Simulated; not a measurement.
# Na2AgSbCl6: normal modes, part 3 of 4

Aim: for Na2AgSbCl6, relax the cell and compute the harmonic modes.

DFT PBEsol, scalar-relativistic, plane waves, PAW. The steps go on from the part before.

**4. Changed: lower_state_search light, f_tol 0.05, max_displacement 0.3**

The input, input.yaml:

```yaml
crystal:
  lattice:
    - [0.0, 5.321551, 5.321551]
    - [5.321551, 0.0, 5.321551]
    - [5.321551, 5.321551, 0.0]
  atoms:
    - { symbol: Na, position: [0.75, 0.75, 0.75] }
    - { symbol: Na, position: [0.25, 0.25, 0.25] }
    - { symbol: Ag, position: [0.5, 0.5, 0.5] }
    - { symbol: Sb, position: [0.0, 0.0, 0.0] }
    - { symbol: Cl, position: [0.751473, 0.248527, 0.248527] }
    - { symbol: Cl, position: [0.248527, 0.248527, 0.751473] }
    - { symbol: Cl, position: [0.248527, 0.751473, 0.751473] }
    - { symbol: Cl, position: [0.248527, 0.751473, 0.248527] }
    - { symbol: Cl, position: [0.751473, 0.248527, 0.751473] }
    - { symbol: Cl, position: [0.751473, 0.751473, 0.248527] }
basis:
  ecutwfc: 420
kpoints:
  mp_grid: { grid: [6, 6, 6] }
hamiltonian:
  xc: pbesol
scf:
  occupations: { method: gaussian, width: 0.02 }
  lower_state_search: light
output:
  forces: true
  eigenvalues: true
  stress: true
relax:
  adjacent_minimum: "off"
  f_tol: 0.05
  max_steps: 80
  cell: { stress_tol: 0.05 }
  max_displacement: 0.3
```

Run with:

```
$ dft run input.yaml --threads 2 --pin off --max-ram 5120MiB --backend cpu --events-out ev --progress --plain --runs-dir out
```

Output:

```text
Warning: RAYON_NUM_THREADS=2 ignored (pool sized by the plan → 2); use --threads N
Engine: dft, x86_64-unknown-linux-gnu
Pseudopotentials: kind: paw
Pseudopotential: Na, paw, valence charge 9, recommended cutoff 420 eV (normal), Na.paw
Pseudopotential: Ag, paw, valence charge 19, recommended cutoff 420 eV (normal), Ag.paw
Pseudopotential: Sb, paw, valence charge 15, recommended cutoff 420 eV (normal), Sb.paw
Pseudopotential: Cl, paw, valence charge 7, recommended cutoff 420 eV (normal), Cl.paw
Functional definition: PBEsol
  exchange = pbesol_x
  correlation = pbesol_c
Crystal: 10 atoms, lattice volume = 301.401 Å³
Basis set: ecut = 420 eV, 5961 PW (Γ), exchange–correlation on 108×108×108 points (8 copies of the dense FFT grid, shifted against one another)
Bands: 57, of which v1, the nominal top of the filled ones, is band 47 counted from 1 (46 counted from 0)
Symmetry: 48 space group operations
Space group: Fm-3m (ITA 225), of the structure as read, at distance tolerance 6.7e-5 Å
k-points: 16 of 216
Non-local potential: Na, projectors of the file, l = 0: 3, l = 1: 2, l = 2: 1
Non-local potential: Ag, projectors of the file, l = 0: 3, l = 1: 2, l = 2: 2, l = 3: 1
Non-local potential: Sb, projectors of the file, l = 0: 2, l = 1: 2, l = 2: 2, l = 3: 2
Non-local potential: Cl, projectors of the file, l = 0: 2, l = 1: 2, l = 2: 2
PAW form: soft (Blöchl's): semilocal exchange-correlation on the pseudo side does not see the compensation charge
PAW frozen core: Na, regenerated for the run's functional, and the local potential with it (the file was generated under x = pbe(κ = 0.804, μ = 0.2195149727645171), c = pbe(β = 0.06672455060314922))
PAW frozen core: Ag, regenerated for the run's functional, and the local potential with it (the file was generated under x = pbe(κ = 0.804, μ = 0.2195149727645171), c = pbe(β = 0.06672455060314922))
PAW frozen core: Sb, regenerated for the run's functional, and the local potential with it (the file was generated under x = pbe(κ = 0.804, μ = 0.2195149727645171), c = pbe(β = 0.06672455060314922))
PAW frozen core: Cl, regenerated for the run's functional, and the local potential with it (the file was generated under x = pbe(κ = 0.804, μ = 0.2195149727645171), c = pbe(β = 0.06672455060314922))
PAW one-centre angular grid: Na, 110 points (default); XC on 64 Gauss nodes
PAW one-centre angular grid: Ag, 590 points (default); XC on 64 Gauss nodes
PAW one-centre angular grid: Sb, 590 points (default); XC on 64 Gauss nodes
PAW one-centre angular grid: Cl, 110 points (default); XC on 64 Gauss nodes
Initial density: superposition of atomic densities (neutral atoms: chi_scale 0, normalization atom), corrected by the library's trained network
Initial wavefunctions: pseudopotential atomic-orbital guess
Functional: x = pbesol(κ = 0.804, μ = 0.12345679012345678), c = pbesol(β = 0.046)
SCF iter   1: F=—  HF=-23256.924560 eV  |F-HF|=—  |Δ(HF+E_count)|=         —  Δρ=4.21e-3  dr2=7.10e-2  ethr=1.77e-3  ⟨swp⟩=8.5  Hψ=3889  notcnv=0  defer=3
preconditioner: auto → Resta (q_TF=auto, 2.247 Å⁻¹)  ε∞=3.8  [insulator: Δε(μ)=1.106 eV  Ē_g=9.842 eV  σ=0.020 eV  W_gap=1.00  n_scr=58 (ndim 8)  ℏωp=16.6 eV  f_vac=0.226  D(μ)=0.00/eV (n_scr^D=0)  ε∞_Penn≈3.8]
SCF iter   2: F=—  HF=-23256.905227 eV  |F-HF|=—  |Δ(HF+E_count)|=   1.93e-2  Δρ=1.30e-3  dr2=6.60e-3  ethr=7.55e-5  ⟨swp⟩=2.6  Hψ=1555  notcnv=0  defer=78
SCF iter   3: F=—  HF=-23256.903827 eV  |F-HF|=—  |Δ(HF+E_count)|=   1.40e-3  Δρ=5.38e-4  dr2=7.05e-4  ethr=7.02e-6  ⟨swp⟩=2.0  Hψ=1297  notcnv=0  defer=78
SCF iter   4: F=—  HF=-23256.903833 eV  |F-HF|=—  |Δ(HF+E_count)|=   5.58e-6  Δρ=1.95e-4  dr2=1.06e-4  ethr=7.50e-7  ⟨swp⟩=2.1  Hψ=1569  notcnv=0  defer=78
SCF iter   5: F=—  HF=-23256.903877 eV  |F-HF|=—  |Δ(HF+E_count)|=   4.39e-5  Δρ=3.53e-5  dr2=3.70e-6  ethr=1.13e-7  ⟨swp⟩=2.0  Hψ=1207  notcnv=0  defer=78
SCF iter   6: F=—  HF=-23256.903803 eV  |F-HF|=—  |Δ(HF+E_count)|=   7.42e-5  Δρ=1.20e-5  dr2=5.00e-7  ethr=3.93e-9  ⟨swp⟩=2.0  Hψ=1257  notcnv=0  defer=78
SCF iter   7: F=-23256.903803 eV  HF=-23256.903803 eV  |F-HF|=2.68e-9  |Δ(HF+E_count)|=   8.54e-7  Δρ=2.47e-6  dr2=4.19e-8  ethr=1.06e-10  ⟨swp⟩=13.1  Hψ=4164  notcnv=0
SCF 1 converged in 7 iterations: F = -23256.903803 eV  dr2 = 4.19e-8
relax step   1: F+E_penalty+E_count = -23256.90380349 eV  Δ(F+E_penalty+E_count) = +0.000e0 eV  max|allowed force component| = 7.038e-2 eV/Å  Δτ_max = 0.0000 Å  P = -1.535 GPa  Ω = 301.401 Å³  (7 SCF iters, dr2 threshold 1.00e-7 eV, accepted)
Crystal: 10 atoms, lattice volume = 289.665 Å³
Basis set: ecut = 420 eV, 5769 PW (Γ), exchange–correlation on 108×108×108 points (8 copies of the dense FFT grid, shifted against one another)
Initial density: handed on by an earlier stage of this run
Initial wavefunctions: those handed on with the density
iter 1 solved again at ethr=1.04e-5 eV; its pass at ethr=3.10e-3 eV (dr2=9.74e-3 eV) is discarded
SCF iter   1: F=—  HF=-23256.991795 eV  |F-HF|=—  |Δ(HF+E_count)|=         —  Δρ=1.29e-3  dr2=9.06e-3  ethr=1.04e-5  ⟨swp⟩=3.8  Hψ=4443  notcnv=0
preconditioner: auto → Resta (q_TF=auto, 2.262 Å⁻¹)  ε∞=3.8  [insulator: Δε(μ)=1.094 eV  Ē_g=10.046 eV  σ=0.020 eV  W_gap=1.00  n_scr=58 (ndim 8)  ℏωp=16.9 eV  f_vac=0.210  D(μ)=0.00/eV (n_scr^D=0)  ε∞_Penn≈3.8]
SCF iter   2: F=—  HF=-23256.988798 eV  |F-HF|=—  |Δ(HF+E_count)|=   3.00e-3  Δρ=6.81e-4  dr2=2.18e-3  ethr=9.64e-6  ⟨swp⟩=2.3  Hψ=1610  notcnv=0
SCF iter   3: F=—  HF=-23256.987835 eV  |F-HF|=—  |Δ(HF+E_count)|=   9.63e-4  Δρ=2.48e-4  dr2=4.03e-4  ethr=2.32e-6  ⟨swp⟩=2.4  Hψ=1167  notcnv=0
SCF iter   4: F=—  HF=-23256.987593 eV  |F-HF|=—  |Δ(HF+E_count)|=   2.42e-4  Δρ=1.59e-4  dr2=8.43e-5  ethr=4.29e-7  ⟨swp⟩=2.1  Hψ=1637  notcnv=0
SCF iter   5: F=—  HF=-23256.987576 eV  |F-HF|=—  |Δ(HF+E_count)|=   1.65e-5  Δρ=5.06e-5  dr2=8.93e-6  ethr=8.96e-8  ⟨swp⟩=2.0  Hψ=1663  notcnv=0
SCF iter   6: F=-23256.987580 eV  HF=-23256.987580 eV  |F-HF|=1.79e-7  |Δ(HF+E_count)|=   3.31e-6  Δρ=1.05e-5  dr2=4.13e-7  ethr=1.06e-9  ⟨swp⟩=6.9  Hψ=4532  notcnv=0
SCF 2 converged in 6 iterations: F = -23256.987580 eV  dr2 = 4.13e-7
relax step   2: F+E_penalty+E_count = -23256.98757980 eV  Δ(F+E_penalty+E_count) = -8.378e-2 eV  max|allowed force component| = 9.504e-2 eV/Å  Δτ_max = 0.0113 Å  P = -0.536 GPa  Ω = 289.665 Å³  energy of the carried Pulay correction = +7.079e-4 eV  (6 SCF iters, dr2 threshold 1.00e-6 eV, accepted)
Crystal: 10 atoms, lattice volume = 282.097 Å³
Basis set: ecut = 420 eV, 5577 PW (Γ), exchange–correlation on 108×108×108 points (8 copies of the dense FFT grid, shifted against one another)
iter 1 solved again at ethr=1.05e-5 eV; its pass at ethr=3.10e-3 eV (dr2=9.87e-3 eV) is discarded
SCF iter   1: F=—  HF=-23256.998584 eV  |F-HF|=—  |Δ(HF+E_count)|=         —  Δρ=1.58e-3  dr2=1.02e-2  ethr=1.05e-5  ⟨swp⟩=3.8  Hψ=4178  notcnv=0
preconditioner: auto → Resta (q_TF=auto, 2.272 Å⁻¹)  ε∞=3.9  [insulator: Δε(μ)=0.988 eV  Ē_g=10.142 eV  σ=0.020 eV  W_gap=1.00  n_scr=58 (ndim 8)  ℏωp=17.1 eV  f_vac=0.201  D(μ)=0.00/eV (n_scr^D=0)  ε∞_Penn≈3.9]
SCF iter   2: F=—  HF=-23256.996204 eV  |F-HF|=—  |Δ(HF+E_count)|=   2.38e-3  Δρ=7.37e-4  dr2=1.18e-3  ethr=1.05e-5  ⟨swp⟩=3.1  Hψ=1455  notcnv=0
SCF iter   3: F=—  HF=-23256.995825 eV  |F-HF|=—  |Δ(HF+E_count)|=   3.79e-4  Δρ=3.31e-4  dr2=3.88e-4  ethr=1.25e-6  ⟨swp⟩=2.0  Hψ=1315  notcnv=0
SCF iter   4: F=—  HF=-23256.995564 eV  |F-HF|=—  |Δ(HF+E_count)|=   2.62e-4  Δρ=1.05e-4  dr2=6.58e-5  ethr=4.13e-7  ⟨swp⟩=2.2  Hψ=1278  notcnv=0
SCF iter   5: F=—  HF=-23256.995539 eV  |F-HF|=—  |Δ(HF+E_count)|=   2.50e-5  Δρ=4.15e-5  dr2=5.49e-6  ethr=7.00e-8  ⟨swp⟩=2.1  Hψ=1465  notcnv=0
SCF iter   6: F=-23256.995540 eV  HF=-23256.995540 eV  |F-HF|=2.69e-7  |Δ(HF+E_count)|=   8.42e-7  Δρ=7.38e-6  dr2=1.67e-7  ethr=7.65e-10  ⟨swp⟩=6.6  Hψ=4685  notcnv=0
SCF 3 converged in 6 iterations: F = -23256.995540 eV  dr2 = 1.67e-7
relax step   3: F+E_penalty+E_count = -23256.99553979 eV  Δ(F+E_penalty+E_count) = -7.960e-3 eV  max|allowed force component| = 1.576e-1 eV/Å  Δτ_max = 0.0315 Å  P = +0.037 GPa  Ω = 282.097 Å³  energy of the carried Pulay correction = +1.180e-3 eV  (6 SCF iters, dr2 threshold 7.19e-7 eV, accepted)
Crystal: 10 atoms, lattice volume = 283.468 Å³
iter 1 solved again at ethr=2.43e-6 eV; its pass at ethr=3.10e-3 eV (dr2=2.29e-3 eV) is discarded
SCF iter   1: F=—  HF=-23257.003662 eV  |F-HF|=—  |Δ(HF+E_count)|=         —  Δρ=8.70e-4  dr2=2.79e-3  ethr=2.43e-6  ⟨swp⟩=3.5  Hψ=4014  notcnv=0
preconditioner: auto → Resta (q_TF=auto, 2.270 Å⁻¹)  ε∞=3.8  [insulator: Δε(μ)=1.063 eV  Ē_g=10.175 eV  σ=0.020 eV  W_gap=1.00  n_scr=58 (ndim 8)  ℏωp=17.1 eV  f_vac=0.202  D(μ)=0.00/eV (n_scr^D=0)  ε∞_Penn≈3.8]
SCF iter   2: F=—  HF=-23257.003078 eV  |F-HF|=—  |Δ(HF+E_count)|=   5.84e-4  Δρ=4.01e-4  dr2=2.06e-4  ethr=2.43e-6  ⟨swp⟩=2.0  Hψ=1648  notcnv=0
SCF iter   3: F=—  HF=-23257.002950 eV  |F-HF|=—  |Δ(HF+E_count)|=   1.28e-4  Δρ=1.81e-4  dr2=6.56e-5  ethr=2.20e-7  ⟨swp⟩=2.0  Hψ=1646  notcnv=0
SCF iter   4: F=—  HF=-23257.002927 eV  |F-HF|=—  |Δ(HF+E_count)|=   2.33e-5  Δρ=2.66e-5  dr2=5.56e-6  ethr=6.98e-8  ⟨swp⟩=2.0  Hψ=1267  notcnv=0
SCF iter   5: F=-23257.002924 eV  HF=-23257.002925 eV  |F-HF|=2.99e-7  |Δ(HF+E_count)|=   2.34e-6  Δρ=1.07e-5  dr2=7.65e-7  ethr=1.06e-9  ⟨swp⟩=8.6  Hψ=4146  notcnv=0
SCF 4 converged in 5 iterations: F = -23257.002924 eV  dr2 = 7.65e-7
relax step   4: F+E_penalty+E_count = -23257.00292444 eV  Δ(F+E_penalty+E_count) = -7.385e-3 eV  max|allowed force component| = 1.526e-2 eV/Å  Δτ_max = 0.0174 Å  P = +0.021 GPa  Ω = 283.468 Å³  energy of the carried Pulay correction = +1.093e-3 eV  (5 SCF iters, dr2 threshold 1.00e-6 eV, accepted)
Basis set: ecut = 420 eV, 5577 PW (Γ), exchange–correlation on 100×100×100 points (8 copies of the dense FFT grid, shifted against one another)
Initial wavefunctions: pseudopotential atomic-orbital guess (no wavefunctions were taken with the density)
iter 1 solved again at ethr=1.54e-7 eV; its pass at ethr=3.10e-3 eV (dr2=1.45e-4 eV) is discarded
SCF iter   1: F=—  HF=-23257.001767 eV  |F-HF|=—  |Δ(HF+E_count)|=         —  Δρ=5.46e-5  dr2=2.02e-6  ethr=1.54e-7  ⟨swp⟩=4.2  Hψ=6514  notcnv=0
preconditioner: auto → Resta (q_TF=auto, 2.270 Å⁻¹)  ε∞=3.8  [insulator: Δε(μ)=1.049 eV  Ē_g=10.162 eV  σ=0.020 eV  W_gap=1.00  n_scr=58 (ndim 8)  ℏωp=17.1 eV  f_vac=0.205  D(μ)=0.00/eV (n_scr^D=0)  ε∞_Penn≈3.8]
SCF iter   2: F=—  HF=-23257.001691 eV  |F-HF|=—  |Δ(HF+E_count)|=   7.60e-5  Δρ=2.63e-5  dr2=7.74e-7  ethr=2.15e-9  ⟨swp⟩=2.0  Hψ=1664  notcnv=0
SCF iter   3: F=—  HF=-23257.001691 eV  |F-HF|=—  |Δ(HF+E_count)|=   2.30e-7  Δρ=8.86e-6  dr2=1.93e-7  ethr=8.23e-10  ⟨swp⟩=2.0  Hψ=1138  notcnv=0
SCF iter   4: F=—  HF=-23257.001691 eV  |F-HF|=—  |Δ(HF+E_count)|=   1.26e-8  Δρ=1.89e-6  dr2=3.42e-8  ethr=2.05e-10  ⟨swp⟩=2.1  Hψ=1648  notcnv=0
SCF iter   5: F=—  HF=-23257.001691 eV  |F-HF|=—  |Δ(HF+E_count)|=   3.91e-9  Δρ=9.16e-7  dr2=4.03e-9  ethr=3.63e-11  ⟨swp⟩=2.9  Hψ=1654  notcnv=0
SCF iter   6: F=-23257.001691 eV  HF=-23257.001691 eV  |F-HF|=2.55e-11  |Δ(HF+E_count)|=  2.00e-10  Δρ=1.87e-7  dr2=9.53e-11  ethr=1.00e-12  ⟨swp⟩=4.8  Hψ=4159  notcnv=0
SCF 5 converged in 6 iterations: F = -23257.001691 eV  dr2 = 9.53e-11
relax step   5: F+E_penalty+E_count = -23257.00169115 eV  Δ(F+E_penalty+E_count) = +1.233e-3 eV  max|allowed force component| = 1.538e-2 eV/Å  Δτ_max = 0.0000 Å  P = +0.024 GPa  Ω = 283.468 Å³  stress off target by 2.36e-2 GPa  SCF on the basis re-selected at this cell (its energy is not comparable with the rows above)  (6 SCF iters)
basis re-selected at this cell: Δ(F+E_penalty+E_count) = +1.233e-3 eV, ΔP = +0.002 GPa vs the last step (what re-selecting the basis moved, of the pressure what is left beyond the Pulay correction that the steps carried, after the strain that the cell walked since its last selection, with what the two solves' SCF thresholds leave and, on support functions, any second-order correction that the steps lacked; it is no measure of the basis error at this ecutwfc). The dense FFT grid was sized anew with the basis: this SCF ran on 50×50×50 points, the steps before it on 54×54×54, so part of this shift can come from that change (see relax.cell in the input reference). This SCF's stress stands 2.36e-2 GPa from its target on what of the cell is left free (relax.cell.stress_tol is 5.00e-2 GPa) and its largest allowed force component is 1.54e-2 eV/Å (relax.f_tol is 5.00e-2 eV/Å): within both
SCF converged after 6 iterations
Free energy (F): -23257.001691 eV
Harris-Foulkes:  -23257.001691 eV  (|F-HF|=2.55e-11)
Internal energy: -23257.001691 eV  (E = F + TS)
E sigma→0 (E₀):  -23257.001691 eV
Fermi energy:    4.566247 eV
--- Per-component energies (eV) ---
  E_band       = -1301.553508
  E_kinetic    = 1939.812527
  E_local      = -10651.549099  (includes V_loc(G=0)·N_el)
  E_nonlocal   = 853.338616
  E_hartree    = 4338.838265
  E_xc         = -1031.390710
  E_vxc        = -1155.013357  (∫ρ·V_xc dr)
  E_paw        = -12691.515099  (= ΣΔE_a)
  E_vpaw       = -965.819950  (= ΣTr[D̂ρ^β])
  E_aug_tail   = 0.000812  (compensation charges beyond the density's cutoff)
  E_ewald      = -6015.771579
  E_core_change = 1.234576  (= ΣΔE_core)
  E_smearing   = -0.000000  (= −TS)
  E_closure    = -0.000000  (closes the sum)
  Σ components = -23257.001691   (vs F -23257.001691, Δ=0.00e0)
--- Forces (eV/Å), atoms counted from 1 ---
  atom   1  Na    -0.00000000    -0.00000000    -0.00000000
  atom   2  Na     0.00000000     0.00000000     0.00000000
  atom   3  Ag     0.00000000    -0.00000000    -0.00000000
  atom   4  Sb     0.00000000    -0.00000000    -0.00000000
  atom   5  Cl     0.01537825     0.00000000     0.00000000
  atom   6  Cl     0.00000000     0.00000000     0.01537825
  atom   7  Cl    -0.01537825     0.00000000    -0.00000000
  atom   8  Cl     0.00000000     0.01537825     0.00000000
  atom   9  Cl    -0.00000000    -0.01537825    -0.00000000
  atom  10  Cl    -0.00000000    -0.00000000    -0.01537825
  max |Σ_I F_I| component: 2.60e-17 eV/Å
--- Stress (GPa, compression-positive) ---
        0.023551      -0.000000      -0.000000
       -0.000000       0.023551      -0.000000
       -0.000000      -0.000000       0.023551
  P = ⅓ Tr σ = 0.0236 GPa (0.236 kbar)
--- Band table (eV; the first three rows and the last of 16) ---
  k-point 0: bands = ["-86.6599", "-50.2125", "-50.2125", "-50.2125", "-48.9091", "-48.9091", "-25.7972", "-25.7972", "-25.7800", "-25.7800", "-25.7800", "-20.9686", "-20.9686", "-20.9686", "-20.9684", "-20.9684", "-20.9684", "-11.9270", "-11.2201", "-11.2201", "-11.2201", "-10.9842", "-10.9842", "-5.8775", "-1.6075", "-1.6075", "-1.6075", "-0.8852", "-0.8852", "-0.5637", "-0.5637", "-0.5637", "0.8746", "1.0718", "1.0718", "1.0718", "1.1277", "1.1277", "1.1277", "1.2149", "1.2149", "1.2149", "1.6857", "1.6857", "1.6857", "2.7895", "2.7895", "5.7281", "5.9975", "5.9975", "5.9975", "6.7119", "9.5584", "9.8058", "9.8058", "10.2799", "10.2799"]
  k-point 1: bands = ["-86.6599", "-50.2125", "-50.2125", "-50.2125", "-48.9091", "-48.9091", "-25.7972", "-25.7972", "-25.7800", "-25.7800", "-25.7800", "-20.9686", "-20.9686", "-20.9686", "-20.9684", "-20.9684", "-20.9684", "-11.8952", "-11.2654", "-11.2111", "-11.2111", "-10.9947", "-10.9947", "-5.8125", "-1.7776", "-1.6683", "-1.6683", "-0.7173", "-0.7173", "-0.5246", "-0.5060", "-0.5060", "0.5818", "0.8601", "0.8601", "1.1087", "1.1446", "1.1446", "1.2068", "1.3538", "1.3538", "1.5761", "1.5895", "1.5895", "1.6398", "2.5565", "2.5565", "5.7595", "5.9741", "6.3462", "6.3462", "6.8595", "9.5864", "9.8391", "9.8391", "10.1223", "10.2540"]
  k-point 2: bands = ["-86.6599", "-50.2125", "-50.2125", "-50.2125", "-48.9091", "-48.9091", "-25.7972", "-25.7972", "-25.7800", "-25.7800", "-25.7800", "-20.9686", "-20.9686", "-20.9686", "-20.9685", "-20.9685", "-20.9685", "-11.8138", "-11.3731", "-11.1898", "-11.1898", "-11.0187", "-11.0187", "-5.6746", "-2.0889", "-1.7535", "-1.7535", "-0.4144", "-0.3604", "-0.3604", "-0.3495", "-0.3495", "0.2251", "0.5688", "0.5688", "1.1355", "1.1355", "1.2119", "1.2979", "1.3335", "1.3335", "1.4727", "1.4727", "1.5189", "2.1192", "2.2050", "2.2050", "5.3405", "6.4992", "7.0234", "7.0234", "7.1802", "9.0753", "9.6720", "9.9155", "9.9155", "10.1463"]
  k-point 15: bands = ["-86.6599", "-50.2125", "-50.2125", "-50.2125", "-48.9091", "-48.9091", "-25.7972", "-25.7972", "-25.7800", "-25.7800", "-25.7800", "-20.9687", "-20.9687", "-20.9686", "-20.9685", "-20.9684", "-20.9684", "-11.7308", "-11.3384", "-11.2339", "-11.2296", "-11.1051", "-11.0006", "-5.6031", "-1.8780", "-1.4071", "-1.3258", "-1.0239", "-0.5908", "-0.5065", "-0.2330", "-0.0491", "0.3680", "0.4260", "0.5521", "0.6374", "0.7002", "0.7079", "0.8426", "1.1712", "1.2012", "1.4147", "1.5742", "1.6770", "1.7441", "2.3929", "3.9216", "6.4163", "6.5894", "6.7640", "7.4795", "7.6654", "8.3812", "9.0212", "9.1506", "9.6229", "9.8693"]
--- Relaxed structure (4 steps of the walk, 4 accepted, 1 SCFs on fresh bases) ---
  F+E_penalty+E_count = -23257.00169115 eV   max|allowed force component| = 1.538e-2 eV/Å   (the final SCF, on the basis selected at the relaxed cell)
  cell:  # Å, volume = 283.4675 Å³
    - [-1.4012273090462876e-34, 5.213840870795798, 5.213840870795798]
    - [5.213840870795798, 7.006136545231437e-34, 5.213840870795798]
    - [5.213840870795798, 5.213840870795798, 9.426438260856841e-34]
  atoms:
    - { symbol: Na, position: [0.75, 0.75, 0.75] }
    - { symbol: Na, position: [0.25, 0.25, 0.25] }
    - { symbol: Ag, position: [0.5, 0.5, 0.5] }
    - { symbol: Sb, position: [-2.281865631248796e-19, 3.259808044641145e-20, 3.259808044641181e-20] }
    - { symbol: Cl, position: [0.7490832713108964, 0.25091672868910336, 0.2509167286891033] }
    - { symbol: Cl, position: [0.25091672868910336, 0.25091672868910336, 0.7490832713108964] }
    - { symbol: Cl, position: [0.2509167286891032, 0.7490832713108966, 0.7490832713108967] }
    - { symbol: Cl, position: [0.25091672868910336, 0.7490832713108964, 0.2509167286891033] }
    - { symbol: Cl, position: [0.7490832713108966, 0.2509167286891032, 0.7490832713108967] }
    - { symbol: Cl, position: [0.7490832713108966, 0.7490832713108966, 0.2509167286891032] }
```

It took 1.9 min on 2 threads of Intel Xeon at 2.50GHz (Skylake/Cascade Lake), shared host; peak memory 0.76 GiB.

| run | ending | energy change | pressure (GPa) | gap (eV) | force (eV/Å) | cycles | time |
| --- | --- | --- | --- | --- | --- | --- | --- |
| step 3 | converged | 0 | 0.0 | 1.05 | 0.00 | - | 2.1 min |
| variant | converged | 0.0 meV/atom | 0.0 | 1.05 | 0.02 | - | 1.9 min |


[end of part 3 of 4]
